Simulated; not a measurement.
# MoN4 (septet): from a generated start to a stationary point

Where does this start of MoN4 (septet) end when it is relaxed?

The runs use an electronic-structure code, Gaussian basis; UKS PBE0/def2-TZVP.

## 1. The starting structure

5 atoms, charge 0, spin multiplicity 7.

Atoms are counted from 1 here; the program's logs count them from 0.

Bond lengths: Mo1–N2 1.790 Å, Mo1–N3 1.790 Å, Mo1–N4 1.790 Å, Mo1–N5 1.790 Å. Angles: N2–Mo1–N3 109.5°, N2–Mo1–N4 109.5°, N2–Mo1–N5 109.5°, N3–Mo1–N4 109.5°, N3–Mo1–N5 109.5°, N4–Mo1–N5 109.5°.

The start was built by rule and, where that kept it together, relaxed with GFN2-xTB. Sticks and bond lists go by distance. No spin-orbit coupling is included. Elements past krypton take def2 core potentials. 

## 2. Relaxation

The input, in.yaml:

```yaml
crystal:
  periodic: [false, false, false]
  atoms:
    - {symbol: Mo, position_ang: [0.000000, 0.000000, 0.000000]}
    - {symbol: N, position_ang: [1.032594, 1.034984, 1.033626]}
    - {symbol: N, position_ang: [-1.035548, -1.031814, 1.033840]}
    - {symbol: N, position_ang: [-1.031920, 1.032484, -1.036795]}
    - {symbol: N, position_ang: [1.034874, -1.035654, -1.030671]}
basis:
  gaussian: {orbitals: def2-TZVP}
magnetization: {spin_polarized: true, initial_magnetization: 6}
hamiltonian: {xc: pbe0}
relax: {f_tol: 0.004, max_steps: 80}
```

Run with:

```
$ dft run in.yaml --threads 1 --pin off --events-out ev --progress --plain --max-ram 2176MiB
```

Output:

```text
Functional definition: PBE0
  name "PBE0"
  cite "Adamo & Barone, J. Chem. Phys. 110, 6158 (1999) doi:10.1063/1.478522"
  cite "Perdew, Burke & Ernzerhof, Phys. Rev. Lett. 77, 3865 (1996) doi:10.1103/PhysRevLett.77.3865"
  parent pbe
  parameter a = 0.25
  parameter kappa = 0.804
  parameter beta = 0.06672455060314922
  exchange = (1 - a)*pbe_x(kappa = kappa, mu = beta*pi^2/3) + a*exact_x
  correlation = pbe_c(beta = beta)
998 factors; their error is unknown
mean field evaluation 1: about -7798.2562 eV, gradient 3.0e1 eV
mean field evaluation 2: about -7790.6960 eV, gradient 5.7e1 eV
mean field evaluation 4: about -7802.2454 eV, gradient 2.4e0 eV
mean field evaluation 8: about -7802.3229 eV, gradient 5.3e-2 eV
mean field evaluation 16: about -7802.4058 eV, gradient 1.1e-3 eV
mean field evaluation 32: about -7802.3933 eV, gradient 7.6e-1 eV
mean field -7802.40584701 eV, -286.7331262169 hartree, gradient 4.2e-5 eV, S^2 12.305266; 4 other end points of the search recorded, 0 dependent functions left out
the calculation of the forces begins
reference -7802.40588999 eV, -286.7331277965 hartree; 24, 18 occupied and 140, 146 virtual orbitals, 998 factors
relax step   1: F+E_penalty+E_count = -7802.40584701 eV  Δ(F+E_penalty+E_count) = +0.000e0 eV  max|allowed force component| = 1.072e0 eV/Å  Δτ_max = 0.0000 Å  (87 SCF iters, accepted)
these checks for a lower state are left out or cut short: starts, cluster_reference, orbital_swaps, neighbouring_geometries, increment
998 factors; their error is unknown
mean field -7802.58873418 eV, -286.7398471965 hartree, gradient 2.1e-5 eV, S^2 12.366234; 0 other end points of the search recorded, 0 dependent functions left out
the calculation of the forces begins
reference -7802.58877703 eV, -286.7398487714 hartree; 24, 18 occupied and 140, 146 virtual orbitals, 998 factors
relax step   2: F+E_penalty+E_count = -7802.58873418 eV  Δ(F+E_penalty+E_count) = -1.829e-1 eV  max|allowed force component| = 2.589e-1 eV/Å  Δτ_max = 0.0407 Å  (43 SCF iters, accepted)
these checks for a lower state are left out or cut short: starts, cluster_reference, orbital_swaps, neighbouring_geometries, increment
998 factors; their error is unknown
mean field -7802.60194282 eV, -286.7403326050 hartree, gradient 2.3e-5 eV, S^2 12.389933; 0 other end points of the search recorded, 0 dependent functions left out
the calculation of the forces begins
reference -7802.60198563 eV, -286.7403341785 hartree; 24, 18 occupied and 140, 146 virtual orbitals, 998 factors
relax step   3: F+E_penalty+E_count = -7802.60194282 eV  Δ(F+E_penalty+E_count) = -1.321e-2 eV  max|allowed force component| = 1.730e-2 eV/Å  Δτ_max = 0.0140 Å  (43 SCF iters, accepted)
these checks for a lower state are left out or cut short: starts, cluster_reference, orbital_swaps, neighbouring_geometries, increment
998 factors; their error is unknown
mean field -7802.60200517 eV, -286.7403348964 hartree, gradient 1.8e-5 eV, S^2 12.391734; 0 other end points of the search recorded, 0 dependent functions left out
the calculation of the forces begins
reference -7802.60204798 eV, -286.7403364698 hartree; 24, 18 occupied and 140, 146 virtual orbitals, 998 factors
relax step   4: F+E_penalty+E_count = -7802.60200517 eV  Δ(F+E_penalty+E_count) = -6.235e-5 eV  max|allowed force component| = 2.420e-4 eV/Å  Δτ_max = 0.0010 Å  (46 SCF iters, accepted)
998 factors; their error is unknown
mean field evaluation 64: about -7802.5043 eV, gradient 7.0e-1 eV
mean field -7802.60200517 eV, -286.7403348964 hartree, gradient 2.8e-5 eV, S^2 12.391734; 5 other end points of the search recorded, 0 dependent functions left out
the calculation of the forces begins
reference -7802.60204798 eV, -286.7403364698 hartree; 24, 18 occupied and 140, 146 virtual orbitals, 998 factors
Total energy: -7802.60204798 eV, -286.7403364698 hartree
Atom 0 at    -0.000000     0.000000    -0.000000 Å, force    -0.000000     0.000000    -0.000000 eV/Å
Atom 1 at     1.064720     1.067184     1.065784 Å, force     0.000241     0.000242     0.000241 eV/Å
Atom 2 at    -1.067766    -1.063916     1.066004 Å, force    -0.000242    -0.000241     0.000241 eV/Å
Atom 3 at    -1.064025     1.064606    -1.069051 Å, force    -0.000241     0.000241    -0.000242 eV/Å
Atom 4 at     1.067070    -1.067875    -1.062737 Å, force     0.000242    -0.000242    -0.000241 eV/Å
Dipole moment:    -0.000000     0.000000     0.000000 e Å
```

Wall time 50 s (1 thread of Intel Xeon Platinum 8375C at 2.90GHz, shared host); peak memory 0.41 GiB.

Step by step:

```csv
step,energy from step 1 (eV),largest force component (eV/Å)
1,0.0000,1.0720
2,-0.1829,0.2589
3,-0.1961,0.0173
4,-0.1962,0.0002
```

Bonds that changed most:

```csv
bond,before (Å),after (Å),change (Å)
Mo1–N2,1.790,1.846,+0.056
Mo1–N3,1.790,1.846,+0.056
Mo1–N5,1.790,1.846,+0.056
Mo1–N4,1.790,1.846,+0.056
```

Mulliken charges at the end point, from the report:

```csv
atom,value (e)
Mo1,1.08
N2,-0.27
N3,-0.27
N4,-0.27
N5,-0.27
```

At the end: Bond lengths: Mo1–N2 1.846 Å, Mo1–N3 1.846 Å, Mo1–N4 1.846 Å, Mo1–N5 1.846 Å. Angles: N2–Mo1–N3 109.5°, N2–Mo1–N4 109.5°, N2–Mo1–N5 109.5°, N3–Mo1–N4 109.5°, N3–Mo1–N5 109.5°, N4–Mo1–N5 109.5°.

## 3. What came out

| quantity | value |
| --- | --- |
| steps | 4 |
| energy gained | 0.196 eV |
| shift from the start (rms) | 0.050 Å |
| total energy | -7802.6020 eV |
| dipole moment | 0.00 D |
| ⟨S²⟩ | 12.392 |

The bonds of the start are those of the end. Mo1–N2 went from 1.790 to 1.846 Å. The determinant is spin-contaminated (excess 0.39). No vibrations were run, so this is a stationary point, not a proven minimum, and this spin need not be the ground state's.
